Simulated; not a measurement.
**AlAs (triplet): correlated methods under varied settings**

What do other methods and options give for AlAs (triplet) at this geometry, and how long do they take?

Program: an electronic-structure code, Gaussian basis. Level of theory: the settings change from run to run. These are calculated values, not measurements.

12 further runs of the same task are left out: 4 that didn't finish, 8 set aside as unsound or not needed.

## (1) The system

The geometry is a PBE0/def2-TZVP stationary point (not a proven minimum) of the parent state, kept for this charge and spin. No spin-orbit coupling is included. The filled d shell of As may be among the frozen orbitals whatever the setting's name suggests; the logs give the count.

2 atoms, charge 0, spin multiplicity 3.

Atoms are counted from 1 here; the program's logs count them from 0.

Bond lengths: Al1–As2 2.162 Å.

## (2) CISD/6-31G

File in.yaml:

```yaml
crystal:
  periodic: [false, false, false]
  atoms:
    - {symbol: Al, position_ang: [0.000000, 0.000000, 0.000000]}
    - {symbol: As, position_ang: [0.000000, 0.000000, 2.162000]}
basis:
  gaussian: {orbitals: 6-31G}
magnetization: {spin_polarized: false, initial_magnetization: 2}
correlation: {active_space: {ras: {orbitals: [3, 2, 18], electrons: 8, max_holes: 2, max_particles: 2}, fixed_orbitals: true}}
scf: {lower_state_search: off}
```

Started as:

```console
> dft run in.yaml --threads 1 --pin off --events-out ev --progress --plain --max-ram 2393MiB
```

Output:

```text
Functional definition: HF
  name "HF"
  cite "Fock, Z. Phys. 61, 126 (1930) doi:10.1007/BF01340294"
  parent pbe
  exchange = exact_x
  correlation = 0
these checks for a lower state are left out or cut short: stability, starts, cluster_reference, orbital_swaps, neighbouring_geometries, increment
388 factors; integrals over basis functions are off by at most 3.3e-4 eV
mean field evaluation 1: about -67366.4816 eV, gradient 8.1e0 eV
mean field evaluation 2: about -67366.5007 eV, gradient 8.2e0 eV
mean field evaluation 4: about -67367.0392 eV, gradient 1.3e0 eV
mean field evaluation 8: about -67367.0680 eV, gradient 2.5e-1 eV
mean field evaluation 16: about -67367.0747 eV, gradient 1.1e-6 eV
mean field -67367.07469465 eV, -2475.6943319850 hartree, gradient 1.1e-6 eV, S^2 2.000000; 0 other end points of the search recorded, 0 dependent functions left out
reference -67367.07469465 eV, -2475.6943319850 hartree; 24, 22 occupied and 18, 20 virtual orbitals, 388 factors
state -67369.37654380 eV, -2475.7789233811 hartree
Total energy: -67369.37654380 eV, -2475.7789233811 hartree
Checks for a lower state left out: stability, starts, cluster_reference, orbital_swaps, neighbouring_geometries, increment
```

Run time: 0.72 s. Hardware: 1 thread of Arm Neoverse V2, shared host.

From the report: 13,780 determinants.

## (3) CCSD(T) on ROHF/6-31G

File in.yaml:

```yaml
crystal:
  periodic: [false, false, false]
  atoms:
    - {symbol: Al, position_ang: [0.000000, 0.000000, 0.000000]}
    - {symbol: As, position_ang: [0.000000, 0.000000, 2.162000]}
basis:
  gaussian: {orbitals: 6-31G, point_charges: [{charge: 0.50, position_ang: [2.850, 0.359, 0.588]}]}
magnetization: {spin_polarized: false, initial_magnetization: 2}
correlation: {method: ccsd_t, electrons: valence}
```

Launched as before.

Output:

```text
Functional definition: HF
  name "HF"
  cite "Fock, Z. Phys. 61, 126 (1930) doi:10.1007/BF01340294"
  parent pbe
  exchange = exact_x
  correlation = 0
388 factors; integrals over basis functions are off by at most 3.3e-4 eV
mean field evaluation 1: about -67366.7221 eV, gradient 7.3e0 eV
mean field evaluation 2: about -67366.7434 eV, gradient 7.4e0 eV
mean field evaluation 4: about -67367.2130 eV, gradient 1.3e0 eV
mean field evaluation 8: about -67367.2476 eV, gradient 2.2e-1 eV
mean field evaluation 16: about -67367.2536 eV, gradient 1.4e-6 eV
mean field evaluation 32: about -67367.2534 eV, gradient 3.8e-2 eV
mean field evaluation 64: about -67367.2484 eV, gradient 5.7e-1 eV
mean field evaluation 96: about -67367.2443 eV, gradient 5.2e-1 eV
mean field evaluation 128: about -67361.9475 eV, gradient 1.2e1 eV
mean field evaluation 160: about -67366.8861 eV, gradient 4.6e-3 eV
mean field evaluation 192: about -67363.9154 eV, gradient 7.1e0 eV
mean field evaluation 224: about -67364.2672 eV, gradient 5.3e-3 eV
mean field evaluation 256: about -67364.1660 eV, gradient 3.5e-1 eV
mean field evaluation 288: about -67363.0256 eV, gradient 1.3e1 eV
mean field evaluation 320: about -67366.8841 eV, gradient 1.1e-1 eV
mean field evaluation 352: about -67364.5667 eV, gradient 4.5e-3 eV
mean field evaluation 384: about -67364.7183 eV, gradient 4.0e0 eV
mean field evaluation 416: about -67364.1585 eV, gradient 1.5e-2 eV
mean field evaluation 448: about -67363.2012 eV, gradient 1.8e-3 eV
mean field -67367.25364155 eV, -2475.7009081624 hartree, gradient 1.5e-6 eV, S^2 2.000000; 18 other end points of the search recorded, 0 dependent functions left out
mean field evaluation 480: about -67367.4668 eV, gradient 4.4e-4 eV
mean field evaluation 512: about -67367.4572 eV, gradient 5.0e-1 eV
determinant -67367.25364155 eV, -2475.7009081624 hartree, with singles and doubles -67373.40140292 eV, -2475.9268342256 hartree
determinant -67366.88610851 eV, -2475.6874015722 hartree, with singles and doubles -67373.03283802 eV, -2475.9132897154 hartree
determinant -67366.65607181 eV, -2475.6789478796 hartree, with singles and doubles -67372.38367595 eV, -2475.8894334494 hartree
determinant -67364.56672609 eV, -2475.6021658405 hartree, with singles and doubles -67370.83895758 eV, -2475.8326660963 hartree
determinant -67364.26715467 eV, -2475.5911567938 hartree, with singles and doubles -67370.60008490 eV, -2475.8238876872 hartree
determinant -67364.17148023 eV, -2475.5876408231 hartree, with singles and doubles -67370.26145753 eV, -2475.8114433609 hartree
determinant -67364.15845568 eV, -2475.5871621795 hartree, with singles and doubles -67370.50261451 eV, -2475.8203057164 hartree
determinant -67364.15218559 eV, -2475.5869317580 hartree, with singles and doubles -67369.58898747 eV, -2475.7867305422 hartree
determinant -67367.25364155 eV, -2475.7009081624 hartree, with singles and doubles -67373.40081083 eV, -2475.9268124669 hartree
determinant -67366.88610851 eV, -2475.6874015722 hartree, with singles and doubles -67373.03212211 eV, -2475.9132634061 hartree
14 core orbitals not correlated: weight in the atoms' cores, before any rotation towards them, 1.000 or more for the frozen orbitals, at most 0.000 for the correlated occupied ones
reference -67367.25364155 eV, -2475.7009081624 hartree; 10, 8 occupied and 18, 20 virtual orbitals, 388 factors
second order -5.95845694 eV of doubles, -0.07448581 eV of singles
cycle   1  -6.14716630 eV  change    3.0e-6 eV  update   4.6e-6
perturbative correction -0.13011725 eV, -0.0047817207 hartree
Total energy: -67373.53092510 eV, -2475.9315940780 hartree
```

Wall time 7 s (1 thread of Arm Neoverse V2, shared host).

From the report: correlation -6.2773 eV; T1 0.024; largest double amplitude 0.10.

## (4) BCCD on UHF/6-31G

File in.yaml:

```yaml
crystal:
  periodic: [false, false, false]
  atoms:
    - {symbol: Al, position_ang: [0.000000, 0.000000, 0.000000]}
    - {symbol: As, position_ang: [0.000000, 0.000000, 2.162000]}
basis:
  gaussian: {orbitals: 6-31G}
magnetization: {spin_polarized: true, initial_magnetization: 2}
correlation: {method: bccd, electrons: valence, diis_vectors: 1}
scf: {omitted_lower_state_checks: [cluster_reference]}
```

Same command.

Output:

```text
Functional definition: HF
  name "HF"
  cite "Fock, Z. Phys. 61, 126 (1930) doi:10.1007/BF01340294"
  parent pbe
  exchange = exact_x
  correlation = 0
these checks for a lower state are left out or cut short: cluster_reference
388 factors; integrals over basis functions are off by at most 3.3e-4 eV
mean field evaluation 1: about -67366.4523 eV, gradient 7.4e0 eV
mean field evaluation 2: about -67366.4722 eV, gradient 7.5e0 eV
mean field evaluation 4: about -67367.1693 eV, gradient 1.3e0 eV
mean field evaluation 8: about -67367.2049 eV, gradient 1.1e-1 eV
mean field evaluation 16: about -67366.4523 eV, gradient 7.4e0 eV
mean field evaluation 32: about -67367.2062 eV, gradient 5.3e-2 eV
mean field evaluation 64: about -67367.0369 eV, gradient 3.9e-1 eV
mean field evaluation 96: about -67366.1117 eV, gradient 2.0e0 eV
mean field evaluation 128: about -67367.2056 eV, gradient 1.1e-1 eV
mean field evaluation 160: about -67366.4292 eV, gradient 2.8e0 eV
mean field -67367.20640778 eV, -2475.6991723533 hartree, gradient 3.8e-6 eV, S^2 2.041629; 15 other end points of the search recorded, 0 dependent functions left out
14 core orbitals not correlated: weight in the atoms' cores, before any rotation towards them, 1.000 or more for the frozen orbitals, at most 0.000 for the correlated occupied ones
reference -67367.20640778 eV, -2475.6991723533 hartree; 10, 8 occupied and 18, 20 virtual orbitals, 388 factors
second order -5.77169698 eV of doubles, -0.00000000 eV of singles
cycle   1  -5.67311064 eV  change    9.9e-2 eV  update   9.5e-2
cycle   2  -5.89416357 eV  change   -2.2e-1 eV  update   4.1e-2
cycle   3  -5.89889788 eV  change   -4.7e-3 eV  update   2.7e-2
cycle   4  -5.93269566 eV  change   -3.4e-2 eV  update   1.5e-2
cycle   5  -5.93172921 eV  change    9.7e-4 eV  update   1.1e-2
cycle   6  -5.94130998 eV  change   -9.6e-3 eV  update   7.4e-3
cycle   7  -5.93932706 eV  change    2.0e-3 eV  update   5.4e-3
cycle   8  -5.94293336 eV  change   -3.6e-3 eV  update   3.9e-3
cycle   9  -5.94137105 eV  change    1.6e-3 eV  update   2.9e-3
cycle  10  -5.94298297 eV  change   -1.6e-3 eV  update   2.1e-3
cycle  11  -5.94198925 eV  change    9.9e-4 eV  update   1.6e-3
cycle  12  -5.94278300 eV  change   -7.9e-4 eV  update   1.1e-3
cycle  13  -5.94221012 eV  change    5.7e-4 eV  update   8.5e-4
cycle  14  -5.94262279 eV  change   -4.1e-4 eV  update   6.3e-4
cycle  15  -5.94229916 eV  change    3.2e-4 eV  update   4.7e-4
cycle  16  -5.94252264 eV  change   -2.2e-4 eV  update   3.5e-4
cycle  17  -5.94234202 eV  change    1.8e-4 eV  update   2.6e-4
cycle  18  -5.94246353 eV  change   -1.2e-4 eV  update   1.9e-4
cycle  19  -5.94236341 eV  change    1.0e-4 eV  update   1.4e-4
cycle  20  -5.94243056 eV  change   -6.7e-5 eV  update   1.1e-4
cycle  21  -5.94237467 eV  change    5.6e-5 eV  update   8.0e-5
cycle  22  -5.94241183 eV  change   -3.7e-5 eV  update   5.9e-5
cycle  23  -5.94238089 eV  change    3.1e-5 eV  update   4.4e-5
cycle  24  -5.94240143 eV  change   -2.1e-5 eV  update   3.3e-5
cycle  25  -5.94238407 eV  change    1.7e-5 eV  update   2.5e-5
cycle  26  -5.94239566 eV  change   -1.2e-5 eV  update   1.8e-5
WARN: the results are in doubt because among natural orbitals full CI differs from the method by -0.103 eV
Total energy: -67373.14880344 eV, -2475.9175513658 hartree
In doubt: among natural orbitals full CI differs from the method by -0.103 eV
Checks for a lower state left out: cluster_reference
```

Wall time 3.6 s (1 thread of Arm Neoverse V2, shared host).

From the report: ⟨S²⟩ of the determinant 2.042 (pure triplet: 2.00); correlation -5.9424 eV; largest double amplitude 0.10. Mind the lines of doubt at the end of the log.

## (5) CCSDT on ROHF/6-31G

File in.yaml:

```yaml
crystal:
  periodic: [false, false, false]
  atoms:
    - {symbol: Al, position_ang: [0.000000, 0.000000, 0.000000]}
    - {symbol: As, position_ang: [0.000000, 0.000000, 2.162000]}
basis:
  gaussian: {orbitals: 6-31G}
magnetization: {spin_polarized: false, initial_magnetization: 2}
correlation: {method: ccsdt, electrons: outside_noble_gas}
accuracy: high
```

Same command.

Output:

```text
Functional definition: HF
  name "HF"
  cite "Fock, Z. Phys. 61, 126 (1930) doi:10.1007/BF01340294"
  parent pbe
  exchange = exact_x
  correlation = 0
683 factors; integrals over basis functions are off by at most 4.5e-9 eV
mean field evaluation 1: about -67366.4525 eV, gradient 8.1e0 eV
mean field evaluation 2: about -67366.4958 eV, gradient 8.2e0 eV
mean field evaluation 4: about -67367.0378 eV, gradient 1.3e0 eV
mean field evaluation 8: about -67367.0623 eV, gradient 3.6e-1 eV
mean field evaluation 16: about -67367.0749 eV, gradient 2.7e-7 eV
mean field evaluation 32: about -67366.9720 eV, gradient 3.2e0 eV
mean field evaluation 64: about -67366.5283 eV, gradient 4.1e0 eV
mean field evaluation 96: about -67366.9720 eV, gradient 3.2e0 eV
mean field evaluation 128: about -67367.0749 eV, gradient 7.2e-3 eV
mean field evaluation 160: about -67363.7041 eV, gradient 7.7e-3 eV
mean field evaluation 192: about -67363.9933 eV, gradient 2.5e-4 eV
mean field evaluation 224: about -67363.6007 eV, gradient 3.3e-1 eV
mean field evaluation 256: about -67363.1599 eV, gradient 3.5e-2 eV
mean field evaluation 288: about -67367.0623 eV, gradient 3.6e-1 eV
mean field evaluation 320: about -67363.9933 eV, gradient 1.0e-2 eV
mean field evaluation 352: about -67363.5436 eV, gradient 2.5e0 eV
mean field evaluation 384: about -67363.1586 eV, gradient 4.6e-1 eV
mean field -67367.07490496 eV, -2475.6943397137 hartree, gradient 1.6e-8 eV, S^2 2.000000; 13 other end points of the search recorded, 0 dependent functions left out
mean field evaluation 416: about -67367.2066 eV, gradient 4.5e-4 eV
mean field evaluation 448: about -67367.1672 eV, gradient 7.4e-1 eV
mean field evaluation 480: about -67367.1995 eV, gradient 2.6e-2 eV
mean field evaluation 512: about -67366.7040 eV, gradient 3.2e0 eV
determinant -67367.07490496 eV, -2475.6943397137 hartree, with singles and doubles -67369.44316122 eV, -2475.7813715260 hartree
determinant -67366.92701429 eV, -2475.6889048319 hartree, with singles and doubles -67368.85437350 eV, -2475.7597339767 hartree
determinant -67364.46656874 eV, -2475.5984851257 hartree, with singles and doubles -67367.18080151 eV, -2475.6982313404 hartree
determinant -67363.99334797 eV, -2475.5810945832 hartree, with singles and doubles -67366.65517833 eV, -2475.6789150446 hartree
determinant -67363.70413403 eV, -2475.5704661671 hartree, with singles and doubles -67365.36558844 eV, -2475.6315234904 hartree
determinant -67363.60308177 eV, -2475.5667525649 hartree, with singles and doubles -67365.91950709 eV, -2475.6518796253 hartree
19 core orbitals not correlated: weight in the atoms' cores, before any rotation towards them, 0.999 or more for the frozen orbitals, at most 0.000 for the correlated occupied ones
reference -67367.07490496 eV, -2475.6943397137 hartree; 5, 3 occupied and 18, 20 virtual orbitals, 683 factors
second order -1.88509574 eV of doubles, -0.06278567 eV of singles
cycle   1  -2.16307317 eV  change   -2.1e-1 eV  update   1.1e-1
cycle   2  -2.35431059 eV  change   -1.9e-1 eV  update   5.1e-2
cycle   3  -2.50620819 eV  change   -1.5e-1 eV  update   3.1e-2
cycle   4  -2.50469312 eV  change    1.5e-3 eV  update   1.0e-2
cycle   5  -2.50885732 eV  change   -4.2e-3 eV  update   5.1e-3
cycle   6  -2.51450059 eV  change   -5.6e-3 eV  update   3.1e-3
cycle   7  -2.51308116 eV  change    1.4e-3 eV  update   1.7e-3
cycle   8  -2.51308599 eV  change   -4.8e-6 eV  update   9.9e-4
cycle   9  -2.51419015 eV  change   -1.1e-3 eV  update   4.6e-4
cycle  10  -2.51375658 eV  change    4.3e-4 eV  update   2.6e-4
cycle  11  -2.51385640 eV  change   -1.0e-4 eV  update   1.4e-4
cycle  12  -2.51385132 eV  change    5.1e-6 eV  update   7.4e-5
cycle  13  -2.51392763 eV  change   -7.6e-5 eV  update   4.8e-5
cycle  14  -2.51393871 eV  change   -1.1e-5 eV  update   2.6e-5
cycle  15  -2.51392509 eV  change    1.4e-5 eV  update   1.4e-5
cycle  16  -2.51392071 eV  change    4.4e-6 eV  update   7.4e-6
cycle  17  -2.51392514 eV  change   -4.4e-6 eV  update   4.0e-6
cycle  18  -2.51392618 eV  change   -1.0e-6 eV  update   2.1e-6
cycle  19  -2.51392682 eV  change   -6.4e-7 eV  update   1.2e-6
cycle  20  -2.51392614 eV  change    6.8e-7 eV  update   7.4e-7
cycle  21  -2.51392534 eV  change    8.0e-7 eV  update   3.9e-7
cycle  22  -2.51392535 eV  change   -1.4e-8 eV  update   1.8e-7
cycle  23  -2.51392535 eV  change    5.0e-9 eV  update   1.2e-7
cycle  24  -2.51392538 eV  change   -3.7e-8 eV  update   6.8e-8
cycle  25  -2.51392534 eV  change    4.1e-8 eV  update   4.2e-8
cycle  26  -2.51392536 eV  change   -2.3e-8 eV  update   3.3e-8
cycle  27  -2.51392537 eV  change   -9.4e-9 eV  update   1.9e-8
cycle  28  -2.51392538 eV  change   -1.8e-9 eV  update   1.1e-8
cycle  29  -2.51392537 eV  change    4.6e-9 eV  update   5.3e-9
cycle  30  -2.51392537 eV  change  -5.5e-11 eV  update   3.0e-9
cycle  31  -2.51392537 eV  change  -5.1e-10 eV  update   1.9e-9
cycle  32  -2.51392537 eV  change  -7.9e-10 eV  update   1.1e-9
cycle  33  -2.51392537 eV  change   2.6e-10 eV  update  5.8e-10
Total energy: -67369.58883033 eV, -2475.7867247671 hartree
```

Run time: 8 s. Hardware: 1 thread of Arm Neoverse V2, shared host.

From the report: correlation -2.5139 eV; T1 0.035; largest double amplitude 0.11.

## (6) HF/6-31G

in.yaml: that of step 5 with these lines changed.

```diff
@@ -8,3 +8,5 @@
 magnetization: {spin_polarized: false, initial_magnetization: 2}
-correlation: {method: ccsdt, electrons: outside_noble_gas}
+hamiltonian: {xc: hf}
 accuracy: high
+scf: {lower_state_search: full}
+output: {orbitals: {seedname: orbitals}}
```

Launched as before.

Output:

```text
Functional definition: HF
  name "HF"
  cite "Fock, Z. Phys. 61, 126 (1930) doi:10.1007/BF01340294"
  parent pbe
  exchange = exact_x
  correlation = 0
683 factors; integrals over basis functions are off by at most 4.5e-9 eV
mean field evaluation 1: about -67366.4525 eV, gradient 8.1e0 eV
mean field evaluation 2: about -67366.4958 eV, gradient 8.2e0 eV
mean field evaluation 4: about -67367.0378 eV, gradient 1.3e0 eV
mean field evaluation 8: about -67367.0623 eV, gradient 3.6e-1 eV
mean field evaluation 16: about -67367.0749 eV, gradient 2.7e-7 eV
mean field evaluation 32: about -67366.9666 eV, gradient 4.8e-1 eV
mean field evaluation 64: about -67367.0633 eV, gradient 2.9e-1 eV
mean field evaluation 96: about -67366.9270 eV, gradient 5.6e-9 eV
mean field evaluation 128: about -67353.4964 eV, gradient 4.0e1 eV
mean field evaluation 160: about -67366.9270 eV, gradient 8.5e-6 eV
mean field evaluation 192: about -67367.0742 eV, gradient 9.4e-2 eV
mean field -67367.07490496 eV, -2475.6943397137 hartree, gradient 1.6e-8 eV, S^2 2.000000; 6 other end points of the search recorded, 0 dependent functions left out
reference -67367.07490496 eV, -2475.6943397137 hartree; 24, 22 occupied and 18, 20 virtual orbitals, 683 factors
Total energy: -67367.07490496 eV, -2475.6943397137 hartree
```

Run time: 2 s. Hardware: 1 thread of Arm Neoverse V2, shared host.

## (7) MRCISD+Q(relaxed)(6,6)/cc-pVDZ

File in.yaml:

```yaml
crystal:
  periodic: [false, false, false]
  atoms:
    - {symbol: Al, position_ang: [0.000000, 0.000000, 0.000000]}
    - {symbol: As, position_ang: [0.000000, 0.000000, 2.162000]}
basis:
  gaussian: {orbitals: cc-pVDZ}
magnetization: {spin_polarized: false, initial_magnetization: 2}
correlation: {method: fic_mrcisd_q_relaxed, electrons: outside_noble_gas, active_space: {window: {electrons: 6, orbitals: 6}}}
```

Launched as before.

Output:

```text
Functional definition: HF
  name "HF"
  cite "Fock, Z. Phys. 61, 126 (1930) doi:10.1007/BF01340294"
  parent pbe
  exchange = exact_x
  correlation = 0
511 factors; integrals over basis functions are off by at most 7.7e-4 eV
mean field evaluation 1: about -67376.0268 eV, gradient 7.4e0 eV
mean field evaluation 2: about -67376.0288 eV, gradient 7.4e0 eV
mean field evaluation 4: about -67376.4719 eV, gradient 1.1e0 eV
mean field evaluation 8: about -67376.5105 eV, gradient 8.9e-2 eV
mean field evaluation 16: about -67376.4270 eV, gradient 1.1e0 eV
mean field evaluation 32: about -67376.4273 eV, gradient 2.9e-1 eV
mean field -67376.51124108 eV, -2476.0411186701 hartree, gradient 1.4e-6 eV, S^2 2.000000; 10 other end points of the search recorded, 0 dependent functions left out
reference -67376.51124108 eV, -2476.0411186701 hartree; 24, 22 occupied and 21, 23 virtual orbitals, 511 factors
state -67377.48453049 eV, -2476.0768863963 hartree
contracted CI cycle   1: correlation 0.00000000 eV, 0.0000000000 hartree, residual 1.11e1 eV
contracted CI cycle   2: correlation -2.93213030 eV, -0.1077538010 hartree, residual 2.13e0 eV
contracted CI cycle   3: correlation -3.05780426 eV, -0.1123722338 hartree, residual 7.18e-1 eV
contracted CI cycle   4: correlation -3.07239577 eV, -0.1129084620 hartree, residual 3.69e-1 eV
contracted CI cycle   5: correlation -3.07640731 eV, -0.1130558834 hartree, residual 1.68e-1 eV
contracted CI cycle   6: correlation -3.07723531 eV, -0.1130863117 hartree, residual 8.56e-2 eV
contracted CI cycle   7: correlation -3.07743558 eV, -0.1130936716 hartree, residual 4.06e-2 eV
contracted CI cycle   8: correlation -3.07748673 eV, -0.1130955514 hartree, residual 1.80e-2 eV
contracted CI cycle   9: correlation -3.07749754 eV, -0.1130959485 hartree, residual 8.23e-3 eV
contracted CI cycle  10: correlation -3.07749972 eV, -0.1130960287 hartree, residual 3.35e-3 eV
contracted CI cycle  11: correlation -3.07750008 eV, -0.1130960419 hartree, residual 1.37e-3 eV
contracted CI cycle  12: correlation -3.07750014 eV, -0.1130960441 hartree, residual 5.93e-4 eV
state -67377.48453049 eV, -2476.0768863963 hartree; corrected -67380.84686332 eV, -2476.2004498488 hartree
Total energy: -67380.84686332 eV, -2476.2004498488 hartree
```

Run time: 7 s. Hardware: 1 thread of Arm Neoverse V2, shared host.

From the report: 400 determinants; active occupations 1.95, 1.94, 1.01, 1.00, 0.07, 0.03.

## (8) CASCI(4,5)/def2-SVP

File in.yaml:

```yaml
crystal:
  periodic: [false, false, false]
  atoms:
    - {symbol: Al, position_ang: [0.000000, 0.000000, 0.000000]}
    - {symbol: As, position_ang: [0.000000, 0.000000, 2.162000]}
basis:
  gaussian: {orbitals: def2-SVP}
magnetization: {spin_polarized: false, initial_magnetization: 2}
correlation: {active_space: {window: {electrons: 4, orbitals: 5}, fixed_orbitals: true}}
```

The command is unchanged.

Output:

```text
Functional definition: HF
  name "HF"
  cite "Fock, Z. Phys. 61, 126 (1930) doi:10.1007/BF01340294"
  parent pbe
  exchange = exact_x
  correlation = 0
474 factors; integrals over basis functions are off by at most 6.7e-4 eV
mean field evaluation 1: about -67366.9793 eV, gradient 7.6e0 eV
mean field evaluation 2: about -67367.0249 eV, gradient 7.8e0 eV
mean field evaluation 4: about -67367.4874 eV, gradient 1.2e0 eV
mean field evaluation 8: about -67367.5181 eV, gradient 2.5e-1 eV
mean field evaluation 16: about -67367.5269 eV, gradient 1.3e-6 eV
mean field evaluation 32: about -67367.5269 eV, gradient 3.8e-4 eV
mean field evaluation 64: about -67367.0066 eV, gradient 4.6e0 eV
mean field -67367.52691899 eV, -2475.7109509230 hartree, gradient 2.6e-6 eV, S^2 2.000000; 10 other end points of the search recorded, 0 dependent functions left out
reference -67367.52691899 eV, -2475.7109509230 hartree; 24, 22 occupied and 26, 28 virtual orbitals, 474 factors
state -67367.77386188 eV, -2475.7200259069 hartree
Total energy: -67367.77386188 eV, -2475.7200259069 hartree
```

It took 1.7 s on 1 thread of Arm Neoverse V2, shared host.

From the report: 24 determinants; active occupations 1.96, 1.00, 0.99, 0.04, 0.01.

[end of part 1 of 2]
